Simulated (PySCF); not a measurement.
**Solver options tried on AsI (triplet)**

Aim: find out which solver settings change the answer for AsI (triplet).

Computed with PySCF 2.14.0. Level: each script names its method and basis.

5 further runs of the same task are left out: 1 for a known fault of the program, 4 that didn't finish.

### Step 1. The starting structure

AsI (triplet): 2 atoms, charge 0, spin multiplicity 3.

Bond lengths: As1–I2 2.485 Å.

### Step 2. Base script

Input file input.py:

```python
from pyscf import gto, scf, mp

mol = gto.M(
    atom='As 0 0 0; I 0 0 2.485',
    basis='sbkjc',
    ecp={'As': 'sbkjc', 'I': 'sbkjc'},
    charge=0,
    spin=2,
    verbose=4,
)
mf = scf.UHF(mol)
mf.kernel()
mp.MP2(mf).kernel()
mf.dip_moment()
print('orbital energies (hartree):', [e[max(0, n-3):n+3].round(4) for e, n in zip(mf.mo_energy, mol.nelec)])
```

On the command line:

```
$ OMP_NUM_THREADS=1 python input.py
```

Its log is not repeated here.

In short: E(SCF) = -17.268910 Eh, 11 cycles, E(MP2) − E(SCF) = -0.03576 Eh, ⟨S²⟩ = 2.026, μ = 1.83 D (of the SCF density).

The bond length is a typed value, not an optimised one. The triplet is typed in the script; nothing here shows that it is the ground state.

### Step 3. DIIS space off

Variant 1 changes DIIS space: default → off.

input.py: that of step 2 with these lines changed.

```diff
@@ -11,2 +11,3 @@
 mf = scf.UHF(mol)
+mf.diis = False
 mf.kernel()
```

On the command line:

```
$ OMP_NUM_THREADS=1 python input.py
```

The log of the run (excerpt; [...] marks lines left out):

```text
PySCF version 2.14.0

[INPUT] verbose = 4
[INPUT] num. atoms = 2
[INPUT] num. electrons = 12
[INPUT] charge = 0
[INPUT] spin (= nelec alpha-beta = 2S) = 2
[INPUT] symmetry False subgroup None
[INPUT] Mole.unit = angstrom
[INPUT] Symbol           X                Y                Z      unit          X                Y                Z       unit  Magmom
[INPUT]  1 As     0.000000000000   0.000000000000   0.000000000000 AA    0.000000000000   0.000000000000   0.000000000000 Bohr   0.0
[INPUT]  2 I      0.000000000000   0.000000000000   2.485000000000 AA    0.000000000000   0.000000000000   4.695969419544 Bohr   0.0

nuclear repulsion = 7.45320015380282
number of shells = 8
number of NR pGTOs = 40
number of NR cGTOs = 16
basis = sbkjc
ecp = {'As': 'sbkjc', 'I': 'sbkjc'}

******** <class 'pyscf.scf.uhf.UHF'> ********
method = UHF
initial guess = minao
damping factor = 0
level_shift factor = 0
DIIS disabled
SCF conv_tol = 1e-09
SCF conv_tol_grad = None
SCF max_cycles = 50
direct_scf = True
direct_scf_tol = 1e-13
number electrons alpha = 7  beta = 5
Set gradient conv threshold to 3.16228e-05
init E= -16.6125800541607
[... the frontier-level lines of each cycle are left out ...]

cycle= 1 E= -17.2386957634263  delta_E= -0.626  |g|= 0.129  |ddm|= 1.84
cycle= 2 E= -17.2641458851751  delta_E= -0.0255  |g|= 0.0399  |ddm|= 0.406
cycle= 3 E= -17.2674597026274  delta_E= -0.00331  |g|= 0.0191  |ddm|= 0.105
cycle= 4 E= -17.2683177553541  delta_E= -0.000858  |g|= 0.00978  |ddm|= 0.0582
cycle= 5 E= -17.268603141893  delta_E= -0.000285  |g|= 0.0063  |ddm|= 0.0268
cycle= 6 E= -17.268729275397  delta_E= -0.000126  |g|= 0.00448  |ddm|= 0.0183
cycle= 7 E= -17.2687967271926  delta_E= -6.75e-05  |g|= 0.00343  |ddm|= 0.0133
cycle= 8 E= -17.2688370303462  delta_E= -4.03e-05  |g|= 0.00271  |ddm|= 0.0106
cycle= 9 E= -17.2688624552621  delta_E= -2.54e-05  |g|= 0.00217  |ddm|= 0.00853
cycle= 10 E= -17.2688789033256  delta_E= -1.64e-05  |g|= 0.00175  |ddm|= 0.00696
[... 14 lines of further cycles left out ...]
cycle= 25 E= -17.2689103234279  delta_E= -3.08e-08  |g|= 7.6e-05  |ddm|= 0.00031
cycle= 26 E= -17.2689103437171  delta_E= -2.03e-08  |g|= 6.16e-05  |ddm|= 0.000251
cycle= 27 E= -17.2689103570614  delta_E= -1.33e-08  |g|= 5e-05  |ddm|= 0.000204
cycle= 28 E= -17.2689103658376  delta_E= -8.78e-09  |g|= 4.05e-05  |ddm|= 0.000165
cycle= 29 E= -17.2689103716094  delta_E= -5.77e-09  |g|= 3.29e-05  |ddm|= 0.000134
cycle= 30 E= -17.2689103754051  delta_E= -3.8e-09  |g|= 2.67e-05  |ddm|= 0.000109
cycle= 31 E= -17.2689103779013  delta_E= -2.5e-09  |g|= 2.16e-05  |ddm|= 8.82e-05
cycle= 32 E= -17.2689103795428  delta_E= -1.64e-09  |g|= 1.75e-05  |ddm|= 7.15e-05
cycle= 33 E= -17.2689103806223  delta_E= -1.08e-09  |g|= 1.42e-05  |ddm|= 5.8e-05
cycle= 34 E= -17.2689103813321  delta_E= -7.1e-10  |g|= 1.15e-05  |ddm|= 4.7e-05
Extra cycle  E= -17.2689103817989  delta_E= -4.67e-10  |g|= 9.35e-06  |ddm|= 3.81e-05
converged SCF energy = -17.2689103817989  <S^2> = 2.0261131  2S+1 = 3.0173585

******** <class 'pyscf.mp.ump2.UMP2'> ********
nocc = (np.int64(7), np.int64(5)), nmo = (16, 16)
E(UMP2) = -17.3046722521835  E_corr = -0.0357618703845661
E(SCS-UMP2) = -17.305588773079  E_corr = -0.0366783912800804
E_corr(same-spin) = -0.00719521520930642
E_corr(oppo-spin) = -0.0285666551752596
Dipole moment(X, Y, Z, Debye):  0.00000, -0.00000, -1.83454
orbital energies (hartree): [array([-0.4289, -0.3449, -0.3449,  0.0257,  0.2687,  0.2687]), array([-0.4031, -0.3869, -0.3869,  0.0117,  0.0117,  0.0593])]
```

Run time: 0.89 s. Hardware: 1 thread of Intel Xeon Platinum 8375C at 2.90GHz, shared host.

Outcome: E(SCF) = -17.268910 Eh (no change), 34 cycles, E(MP2) − E(SCF) = -0.03576 Eh, ⟨S²⟩ = 2.026, μ = 1.83 D (of the SCF density).

### Step 4. Initial guess huckel

Variant 2 changes initial guess: minao → huckel.

input.py: that of step 2 with these lines changed.

```diff
@@ -11,2 +11,3 @@
 mf = scf.UHF(mol)
+mf.init_guess = 'huckel'
 mf.kernel()
```

On the command line:

```
$ OMP_NUM_THREADS=1 python input.py
```

The log of the run:

```text
[... 22 set-up lines left out, the same as in an earlier log ...]
initial guess = huckel
[... 2 set-up lines left out, the same as in an earlier log ...]
DIIS = <class 'pyscf.scf.diis.CDIIS'>
diis_start_cycle = 1
diis_space = 8
diis_damp = 0
[... 7 set-up lines left out, the same as in an earlier log ...]
Initial guess from on-the-fly Huckel, doi:10.1021/acs.jctc.8b01089.
Spherically averaged atomic HF for {'I', 'As'}
[... 1 set-up line left out, the same as in an earlier log ...]
******** <class 'pyscf.scf.atom_hf.AtomSphAverageRHF'> ********
method = AtomSphAverageRHF
[... 3 set-up lines left out, the same as in an earlier log ...]
DIIS = <class 'pyscf.scf.diis.CDIIS'>
diis_start_cycle = 1
diis_space = 8
diis_damp = 0
[... 5 set-up lines left out, the same as in an earlier log ...]
atom = As
[... 1 set-up line left out, the same as in an earlier log ...]
Initial guess from minao.
init E= -5.5866109734183
cycle= 1 E= -5.73315396297597  delta_E= -0.147  |g|=    0  |ddm|= 1.36
cycle= 2 E= -5.73496689958474  delta_E= -0.00181  |g|=    0  |ddm|= 0.132
cycle= 3 E= -5.73500341323991  delta_E= -3.65e-05  |g|=    0  |ddm|= 0.0159
cycle= 4 E= -5.73500357155972  delta_E= -1.58e-07  |g|=    0  |ddm|= 0.00122
cycle= 5 E= -5.73500357156585  delta_E= -6.12e-12  |g|=    0  |ddm|= 4.42e-06
Extra cycle  E= -5.73500357156706  delta_E= -1.22e-12  |g|=    0  |ddm|= 3.49e-06
Atomic HF for atom  As  converged. SCF energy = -5.73500357156706

******** <class 'pyscf.scf.atom_hf.AtomSphAverageRHF'> ********
method = AtomSphAverageRHF
initial guess = minao
damping factor = 0
level_shift factor = 0
DIIS = <class 'pyscf.scf.diis.CDIIS'>
diis_start_cycle = 1
diis_space = 8
diis_damp = 0
SCF conv_tol = 1e-09
SCF conv_tol_grad = None
SCF max_cycles = 50
direct_scf = True
direct_scf_tol = 1e-13
atom = I
Set gradient conv threshold to 3.16228e-05
Initial guess from minao.
init E= -10.8612230389386
cycle= 1 E= -11.0657655677993  delta_E= -0.205  |g|=    0  |ddm|= 1.69
cycle= 2 E= -11.0658009834118  delta_E= -3.54e-05  |g|=    0  |ddm|= 0.0154
cycle= 3 E= -11.0658012319017  delta_E= -2.48e-07  |g|=    0  |ddm|= 0.00141
cycle= 4 E= -11.0658012319026  delta_E= -9.49e-13  |g|=    0  |ddm|= 2.75e-06
Extra cycle  E= -11.0658012319026  delta_E= -1.78e-15  |g|=    0  |ddm|= 1.28e-08
Atomic HF for atom  I  converged. SCF energy = -11.0658012319026

[... the frontier-level lines of each cycle are left out ...]

init E= -17.164993955928
cycle= 1 E= -17.2644537854135  delta_E= -0.0995  |g|= 0.0577  |ddm|= 0.629
cycle= 2 E= -17.2679239921629  delta_E= -0.00347  |g|= 0.0176  |ddm|= 0.13
cycle= 3 E= -17.2684569532524  delta_E= -0.000533  |g|= 0.0079  |ddm|= 0.0432
cycle= 4 E= -17.268699405025  delta_E= -0.000242  |g|= 0.00473  |ddm|= 0.0282
cycle= 5 E= -17.2688526777458  delta_E= -0.000153  |g|= 0.00241  |ddm|= 0.0358
cycle= 6 E= -17.2689035267079  delta_E= -5.08e-05  |g|= 0.000903  |ddm|= 0.0283
cycle= 7 E= -17.2689102435494  delta_E= -6.72e-06  |g|= 0.00018  |ddm|= 0.0126
cycle= 8 E= -17.2689103783109  delta_E= -1.35e-07  |g|= 3.86e-05  |ddm|= 0.0014
cycle= 9 E= -17.2689103826065  delta_E= -4.3e-09  |g|= 5.71e-06  |ddm|= 0.000249
cycle= 10 E= -17.2689103826922  delta_E= -8.57e-11  |g|= 1.09e-06  |ddm|= 3.37e-05
Extra cycle  E= -17.2689103826946  delta_E= -2.34e-12  |g|= 5.19e-07  |ddm|= 2.91e-06
converged SCF energy = -17.2689103826946  <S^2> = 2.0261501  2S+1 = 3.0173831

******** <class 'pyscf.mp.ump2.UMP2'> ********
nocc = (np.int64(7), np.int64(5)), nmo = (16, 16)
E(UMP2) = -17.3046708182315  E_corr = -0.0357604355368814
E(SCS-UMP2) = -17.3055873474505  E_corr = -0.0366769647559064
E_corr(same-spin) = -0.00719487448655924
E_corr(oppo-spin) = -0.0285655610503222
Dipole moment(X, Y, Z, Debye):  0.00000, -0.00000, -1.83448
orbital energies (hartree): [array([-0.4289, -0.3449, -0.3449,  0.0257,  0.2687,  0.2687]), array([-0.4031, -0.3869, -0.3869,  0.0117,  0.0117,  0.0593])]
```

Wall time 0.67 s (1 thread of Intel Xeon Platinum 8375C at 2.90GHz, shared host).

Outcome: E(SCF) = -17.268910 Eh (no change), 10 cycles, E(MP2) − E(SCF) = -0.03576 Eh, ⟨S²⟩ = 2.026, μ = 1.83 D (of the SCF density).

### Step 5. Second-order solver on

Variant 3 changes second-order solver: off → on.

input.py: that of step 2 with these lines changed.

```diff
@@ -11,2 +11,3 @@
 mf = scf.UHF(mol)
+mf = mf.newton()
 mf.kernel()
```

On the command line:

```
$ OMP_NUM_THREADS=1 python input.py
```

The log of the run:

```text
[... 20 set-up lines left out, the same as in an earlier log ...]
******** <class 'pyscf.soscf.newton_ah.SecondOrderUHF'> ********
method = SecondOrderUHF
[... 13 set-up lines left out, the same as in an earlier log ...]
******** <class 'pyscf.scf.uhf.UHF'> Newton solver flags ********
SCF tol = 1e-09
conv_tol_grad = None
max. SCF cycles = 50
[... 2 set-up lines left out, the same as in an earlier log ...]
max_cycle_inner = 12
max_stepsize = 0.05
ah_start_tol = 1e+09
ah_level_shift = 0
ah_conv_tol = 1e-12
ah_lindep = 1e-14
ah_start_cycle = 1
ah_max_cycle = 40
ah_grad_trust_region = 2.5
kf_interval = 4
kf_trust_region = 5
canonicalization = True
Set conv_tol_grad to 3.16228e-05
[... the frontier-level lines of each cycle are left out ...]
[... 1 set-up line left out, the same as in an earlier log ...]
[... 1 set-up line left out, the same as in an earlier log ...]
Initial guess E= -17.2386957634263  |g|= 0.129307
macro= 0  E= -17.2687885388332  delta_E= -0.0300928  |g|= 0.0171554  3 KF 9 JK
macro= 1  E= -17.2689103818738  delta_E= -0.000121843  |g|= 0.00107287  2 KF 8 JK
macro= 2  E= -17.268910382589  delta_E= -7.1519e-10  |g|= 2.08235e-05  1 KF 3 JK
Canonicalize SCF orbitals
macro X = 3  E=-17.268910382589  |g|= 2.08235e-05  total 7 KF 24 JK
converged SCF energy = -17.268910382589  <S^2> = 2.0261617  2S+1 = 3.0173907

******** <class 'pyscf.mp.ump2.UMP2'> ********
nocc = (np.int64(7), np.int64(5)), nmo = (16, 16)
E(UMP2) = -17.3046703836331  E_corr = -0.0357600010440612
E(SCS-UMP2) = -17.3055869195858  E_corr = -0.0366765369967541
E_corr(same-spin) = -0.00719476644936848
E_corr(oppo-spin) = -0.0285652345946928
Dipole moment(X, Y, Z, Debye): -0.00000, -0.00000, -1.83438
orbital energies (hartree): [array([-0.4289, -0.3449, -0.3449,  0.0257,  0.2687,  0.2687]), array([-0.4031, -0.3869, -0.3869,  0.0117,  0.0117,  0.0593])]
```

It took 0.85 s on 1 thread of Intel Xeon Platinum 8375C at 2.90GHz, shared host.

Result: E(SCF) = -17.268910 Eh (no change), 3 macro-iterations, E(MP2) − E(SCF) = -0.03576 Eh, ⟨S²⟩ = 2.026, μ = 1.83 D (of the SCF density).

### Step 6. All runs together

| run | E(SCF) (hartree) | from base (eV) | cycles | gap, α spin (eV) | SCF dipole (D) | after the SCF |
| --- | --- | --- | --- | --- | --- | --- |
| base | -17.268910 | 0 | 11 | 10.08 | 1.83 | MP2 correlation -0.973 eV |
| DIIS space off | -17.268910 | 0.0000 | 34 | 10.08 | 1.83 | MP2 correlation -0.973 eV |
| initial guess huckel | -17.268910 | 0.0000 | 10 | 10.08 | 1.83 | MP2 correlation -0.973 eV |
| second-order solver on | -17.268910 | 0.0000 | 3 macro | 10.08 | 1.83 | MP2 correlation -0.973 eV |

Wall time on 1 thread of Intel Xeon Platinum 8375C at 2.90GHz, shared host, start-up included: base 1.1 s; DIIS space off 0.89 s; initial guess huckel 0.67 s; second-order solver on 0.85 s.

Distance from each run's final energy (log10 hartree) by cycle:

| run | cycle 1 | cycle 2 | cycle 3 | cycle 5 | cycle 8 | cycle 12 |
| --- | --- | --- | --- | --- | --- | --- |
| base | -1.5 | -2.3 | -2.8 | -3.7 | -7.0 | done |
| DIIS space off | -1.5 | -2.3 | -2.8 | -3.5 | -4.1 | -4.9 |
| initial guess huckel | -2.4 | -3.0 | -3.3 | -4.2 | -8.4 | done |
| second-order solver on | -3.9 | -9.1 | < -11 | done | done | done |

The SCF energy stays the same, to the digits that matter, with DIIS space off or initial guess huckel or second-order solver on. The base needs 11 cycles and the run with DIIS space off needs 34.
